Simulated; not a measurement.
**CH6BPSi: one molecule under many settings**

Aim: run CH6BPSi under a spread of inputs, and see what each costs and gives.

Computed with an electronic-structure code, Gaussian basis. Level: the settings change from run to run.

## 1. The geometry

The structure was relaxed beforehand with PBE0-D4 in a triple-zeta def2 set.

SMILES `PB1C[SiH2]1`, 10 atoms, charge 0, spin multiplicity 1.

Atoms are counted from 1 here; the program's logs count them from 0.

Bond lengths: P1–B2 1.853 Å, P1–H5 1.416 Å, P1–H6 1.412 Å, B2–C3 1.526 Å, B2–Si4 1.930 Å, C3–Si4 1.929 Å, C3–H7 1.087 Å, C3–H8 1.095 Å, Si4–H9 1.483 Å, Si4–H10 1.479 Å. Angles: B2–P1–H5 103.3°, B2–P1–H6 102.4°, H5–P1–H6 99.0°, P1–B2–C3 139.5°, P1–B2–Si4 149.6°, C3–B2–Si4 66.7°, B2–C3–Si4 66.7°, B2–C3–H7 123.1°, B2–C3–H8 117.1°, Si4–C3–H7 135.2°, Si4–C3–H8 96.5°, H7–C3–H8 111.1°, B2–Si4–C3 46.6°, B2–Si4–H9 120.9°, B2–Si4–H10 125.6°, C3–Si4–H9 123.3°, C3–Si4–H10 108.7°, H9–Si4–H10 112.8°.

## 2. B3LYP5/6-31G*

Options: multiplicity 3, high accuracy.

Contents of in.yaml:

```yaml
crystal:
  periodic: [false, false, false]
  atoms:
    - {symbol: P, position_ang: [-1.940280, 0.740247, -0.967695]}
    - {symbol: B, position_ang: [-0.551606, 0.045427, 0.042627]}
    - {symbol: C, position_ang: [0.411976, -1.138375, 0.030846]}
    - {symbol: Si, position_ang: [1.017659, 0.326446, 1.130196]}
    - {symbol: H, position_ang: [-1.667034, 0.258837, -2.270478]}
    - {symbol: H, position_ang: [-1.546074, 2.084566, -1.141750]}
    - {symbol: H, position_ang: [0.761019, -1.611636, -0.883936]}
    - {symbol: H, position_ang: [0.315260, -1.868442, 0.840847]}
    - {symbol: H, position_ang: [2.076780, 1.275908, 0.709140]}
    - {symbol: H, position_ang: [1.205500, -0.164079, 2.513103]}
basis:
  gaussian: {orbitals: "6-31G*"}
magnetization: {spin_polarized: true, initial_magnetization: 2}
hamiltonian: {xc: {name: B3LYP5}}
accuracy: high
output: {forces: true}
```

Started as:

```sh
> dft run in.yaml --threads 2 --pin off --events-out ev --progress --plain --max-ram 4352MiB
```

The log of the run:

```text
Functional definition: B3LYP5
  name "B3LYP5"
  cite "Stephens, Devlin, Chabalowski & Frisch, J. Phys. Chem. 98, 11623 (1994) doi:10.1021/j100096a001"
  cite "Becke, Phys. Rev. A 38, 3098 (1988) doi:10.1103/PhysRevA.38.3098"
  cite "Lee, Yang & Parr, Phys. Rev. B 37, 785 (1988) doi:10.1103/PhysRevB.37.785"
  cite "Vosko, Wilk & Nusair, Can. J. Phys. 58, 1200 (1980) doi:10.1139/p80-159"
  parameter a0 = 0.2
  parameter ax = 0.72
  parameter ac = 0.81
  exchange = (1 - a0 - ax)*slater_x + ax*b88_x + a0*exact_x
  correlation = (1 - ac)*vwn5_c + ac*lyp_c
1814 factors; integrals over basis functions are off by at most 3.9e-9 eV
mean field evaluation 1: about -18961.1878 eV, gradient 3.5e1 eV
mean field evaluation 2: about -18940.5365 eV, gradient 6.2e1 eV
mean field evaluation 4: about -18967.9897 eV, gradient 2.7e0 eV
mean field evaluation 8: about -18968.2571 eV, gradient 7.1e-1 eV
mean field evaluation 16: about -18968.2704 eV, gradient 6.0e-3 eV
mean field evaluation 32: about -18968.2704 eV, gradient 2.9e-7 eV
mean field -18968.27043893 eV, -697.0710814752 hartree, gradient 9.9e-8 eV, S^2 2.005338; 4 other end points of the search recorded, 0 dependent functions left out
the calculation of the forces begins
reference -18968.27048134 eV, -697.0710830336 hartree; 24, 22 occupied and 56, 58 virtual orbitals, 1814 factors
Total energy: -18968.27048134 eV, -697.0710830336 hartree
Atom 0 at    -1.940280     0.740247    -0.967695 Å, force    -1.362797     0.565423     0.412368 eV/Å
Atom 1 at    -0.551606     0.045427     0.042627 Å, force    -0.813756    -1.459198    -0.662078 eV/Å
Atom 2 at     0.411976    -1.138375     0.030846 Å, force    -0.779055    -0.008354     1.282210 eV/Å
Atom 3 at     1.017659     0.326446     1.130196 Å, force     1.945411     0.195805    -0.488139 eV/Å
Atom 4 at    -1.667034     0.258837    -2.270478 Å, force     0.517002     0.059746    -0.265012 eV/Å
Atom 5 at    -1.546074     2.084566    -1.141750 Å, force    -0.008175     0.279025    -0.253420 eV/Å
Atom 6 at     0.761019    -1.611636    -0.883936 Å, force     0.805667     0.554630    -0.315753 eV/Å
Atom 7 at     0.315260    -1.868442     0.840847 Å, force    -0.253130    -0.558023    -0.219194 eV/Å
Atom 8 at     2.076780     1.275908     0.709140 Å, force     0.201328    -0.000268     0.164207 eV/Å
Atom 9 at     1.205500    -0.164079     2.513103 Å, force    -0.252496     0.371213     0.344811 eV/Å
Dipole moment:     0.404513    -0.004275     0.099584 e Å
```

Wall time 20 s (2 threads of Arm Neoverse N1, shared host); peak memory 0.39 GiB.

Largest force 2.015 eV/Å, dipole 2.00 D, ⟨S²⟩ 2.005.

## 3. BHLYP/6-31G*

Set apart from the defaults: a point charge of 1.00 e beside it.

Changes to in.yaml since step 2:

```diff
@@ -14,6 +14,3 @@
 basis:
-  gaussian: {orbitals: "6-31G*"}
-magnetization: {spin_polarized: true, initial_magnetization: 2}
-hamiltonian: {xc: {name: B3LYP5}}
-accuracy: high
-output: {forces: true}
+  gaussian: {orbitals: "6-31G*", point_charges: [{charge: 1.00, position_ang: [4.680, -0.682, -0.175]}]}
+hamiltonian: {xc: {name: BHLYP}}
```

Same command.

The log of the run:

```text
Functional definition: BHLYP
  name "BHLYP"
  cite "Becke, J. Chem. Phys. 98, 1372 (1993) doi:10.1063/1.464304"
  cite "Becke, Phys. Rev. A 38, 3098 (1988) doi:10.1103/PhysRevA.38.3098"
  cite "Lee, Yang & Parr, Phys. Rev. B 37, 785 (1988) doi:10.1103/PhysRevB.37.785"
  parameter a = 0.5
  exchange = (1 - a)*b88_x + a*exact_x
  correlation = lyp_c
808 factors; integrals over basis functions are off by at most 7.8e-4 eV
mean field evaluation 1: about -18969.7223 eV, gradient 3.6e1 eV
mean field evaluation 2: about -18969.5110 eV, gradient 3.6e1 eV
mean field evaluation 4: about -18973.0330 eV, gradient 1.2e0 eV
mean field evaluation 8: about -18973.4820 eV, gradient 2.3e-1 eV
mean field evaluation 16: about -18973.4823 eV, gradient 1.2e-4 eV
mean field -18973.48229284 eV, -697.2626135736 hartree, gradient 4.1e-5 eV, S^2 0.000000; 0 other end points of the search recorded, 0 dependent functions left out
reference -18973.48246868 eV, -697.2626200357 hartree; 23, 23 occupied and 57, 57 virtual orbitals, 808 factors
Total energy: -18973.48246868 eV, -697.2626200357 hartree
```

It took 2.7 s on 2 threads of Arm Neoverse N1, shared host.

## 4. PBEsol/def2-TZVPP

Set apart from the defaults: unrestricted orbitals, atoms shaken by 0.03 Å, D4 dispersion.

Contents of in.yaml:

```yaml
crystal:
  periodic: [false, false, false]
  atoms:
    - {symbol: P, position_ang: [-2.021603, 0.724708, -0.947616]}
    - {symbol: B, position_ang: [-0.570351, 0.065823, 0.066686]}
    - {symbol: C, position_ang: [0.374900, -1.140319, 0.028207]}
    - {symbol: Si, position_ang: [1.011943, 0.309416, 1.169562]}
    - {symbol: H, position_ang: [-1.713165, 0.272188, -2.259056]}
    - {symbol: H, position_ang: [-1.558137, 2.060284, -1.122539]}
    - {symbol: H, position_ang: [0.807683, -1.563263, -0.891172]}
    - {symbol: H, position_ang: [0.351423, -1.930438, 0.848689]}
    - {symbol: H, position_ang: [2.068791, 1.243909, 0.715533]}
    - {symbol: H, position_ang: [1.190945, -0.200151, 2.511616]}
basis:
  gaussian: {orbitals: def2-TZVPP}
magnetization: {spin_polarized: true, initial_magnetization: 0}
hamiltonian: {xc: {name: PBEsol}, dispersion: d4}
```

Launched as before.

The log of the run:

```text
Functional definition: PBEsol
  name "PBEsol"
  cite "Perdew et al., Phys. Rev. Lett. 100, 136406 (2008) doi:10.1103/PhysRevLett.100.136406"
  cite "Perdew, Burke & Ernzerhof, Phys. Rev. Lett. 77, 3865 (1996) doi:10.1103/PhysRevLett.77.3865"
  parent pbesol
  exchange = pbesol_x
  correlation = pbesol_c
1278 factors; their error is unknown
mean field evaluation 1: about -18912.8715 eV, gradient 5.1e1 eV
mean field evaluation 2: about -18836.3067 eV, gradient 1.1e2 eV
mean field evaluation 4: about -18925.1533 eV, gradient 1.5e1 eV
mean field evaluation 8: about -18926.5755 eV, gradient 2.6e-1 eV
mean field evaluation 16: about -18926.5398 eV, gradient 4.7e-3 eV
mean field -18926.53979610 eV, -695.5375086373 hartree, gradient 4.1e-5 eV, S^2 0.000000; 0 other end points of the search recorded, 0 dependent functions left out
reference -18926.53984235 eV, -695.5375103369 hartree; 23, 23 occupied and 207, 207 virtual orbitals, 1278 factors
Total energy: -18926.61555004 eV, -695.5402925433 hartree
```

Run time: 9 s. Hardware: 2 threads of Arm Neoverse N1, shared host; peak memory 0.33 GiB.

⟨S²⟩ 0.000.

## 5. r2SCANh/cc-pVTZ

This run has charge +1, multiplicity 2, atoms shaken by 0.08 Å, a grid of angular degree 11, relativity set to scalar.

Contents of in.yaml:

```yaml
crystal:
  periodic: [false, false, false]
  atoms:
    - {symbol: P, position_ang: [-1.984511, 0.675763, -0.927000]}
    - {symbol: B, position_ang: [-0.576851, -0.084872, 0.087519]}
    - {symbol: C, position_ang: [0.456967, -1.154486, -0.004722]}
    - {symbol: Si, position_ang: [1.013575, 0.226729, 1.202155]}
    - {symbol: H, position_ang: [-1.576113, 0.158811, -2.276690]}
    - {symbol: H, position_ang: [-1.413137, 2.282165, -1.049667]}
    - {symbol: H, position_ang: [0.617249, -1.588117, -0.819028]}
    - {symbol: H, position_ang: [0.128768, -1.866137, 0.857417]}
    - {symbol: H, position_ang: [2.063053, 1.280409, 0.740566]}
    - {symbol: H, position_ang: [1.150305, -0.186661, 2.529623]}
basis:
  gaussian: {orbitals: cc-pVTZ, final_grid: {core_spheres: 5, valence_spheres: 4, degree: 11}}
total_charge: 1
magnetization: {spin_polarized: true, initial_magnetization: 1}
hamiltonian: {xc: {name: r2SCANh}, pseudopotentials: {relativity: scalar}}
output: {forces: true}
```

Same command.

The log of the run:

```text
Functional definition: r2SCANh
  name "r2SCANh"
  cite "Bursch, Neugebauer, Ehlert & Grimme, J. Chem. Phys. 156, 134105 (2022) doi:10.1063/5.0086040"
  cite "Furness, Kaplan, Ning, Perdew & Sun, J. Phys. Chem. Lett. 11, 8208 (2020) doi:10.1021/acs.jpclett.0c02405"
  cite "Furness, Kaplan, Ning, Perdew & Sun, J. Phys. Chem. Lett. 11, 9248 (2020) doi:10.1021/acs.jpclett.0c03077"
  parent r2scan
  parameter a = 0.1
  parameter k0 = 0.174
  parameter k1 = 0.065
  parameter a1 = 4.9479
  exchange = (1 - a)*r2scan_x(k0 = k0, k1 = k1, a1 = a1) + a*exact_x
  correlation = r2scan_c
1276 factors; their error is unknown
mean field evaluation 1: about -18979.9698 eV, gradient 5.9e1 eV
mean field evaluation 2: about -18851.3867 eV, gradient 1.2e2 eV
mean field evaluation 4: about -18995.8753 eV, gradient 2.2e1 eV
mean field evaluation 8: about -18999.4572 eV, gradient 7.7e-1 eV
mean field evaluation 16: about -18999.4499 eV, gradient 8.9e-3 eV
mean field evaluation 32: about -18996.9046 eV, gradient 1.3e1 eV
mean field -18999.44986759 eV, -698.2169043441 hartree, gradient 2.6e-5 eV, S^2 0.757282; 3 other end points of the search recorded, 0 dependent functions left out
the calculation of the forces begins
reference -18999.44987583 eV, -698.2169046472 hartree; 23, 22 occupied and 189, 190 virtual orbitals, 1276 factors
Total energy: -18999.44987583 eV, -698.2169046472 hartree
Relativity: scalar
Atom 0 at    -1.984511     0.675763    -0.927000 Å, force     1.224763     2.723537    -0.627269 eV/Å
Atom 1 at    -0.576851    -0.084872     0.087519 Å, force    -1.679718    -0.163643    -2.864081 eV/Å
Atom 2 at     0.456967    -1.154486    -0.004722 Å, force    -3.265629     2.890716     9.904029 eV/Å
Atom 3 at     1.013575     0.226729     1.202155 Å, force     3.257397     1.093702    -1.849664 eV/Å
Atom 4 at    -1.576113     0.158811    -2.276690 Å, force    -0.032435     0.529905     1.432540 eV/Å
Atom 5 at    -1.413137     2.282165    -1.049667 Å, force    -1.090879    -3.091097     0.244197 eV/Å
Atom 6 at     0.617249    -1.588117    -0.819028 Å, force     2.280934    -3.402671    -6.916374 eV/Å
Atom 7 at     0.128768    -1.866137     0.857417 Å, force     0.668978     0.556003    -1.314689 eV/Å
Atom 8 at     2.063053     1.280409     0.740566 Å, force    -1.130491    -0.664644     0.383038 eV/Å
Atom 9 at     1.150305    -0.186661     2.529623 Å, force    -0.232919    -0.471808     1.608274 eV/Å
Dipole moment:     0.320771    -0.071542     0.193322 e Å
```

Run time: 27 s. Hardware: 2 threads of Arm Neoverse N1, shared host; peak memory 0.64 GiB.

Largest force 10.822 eV/Å, ⟨S²⟩ 0.757.

[end of part 1 of 2]
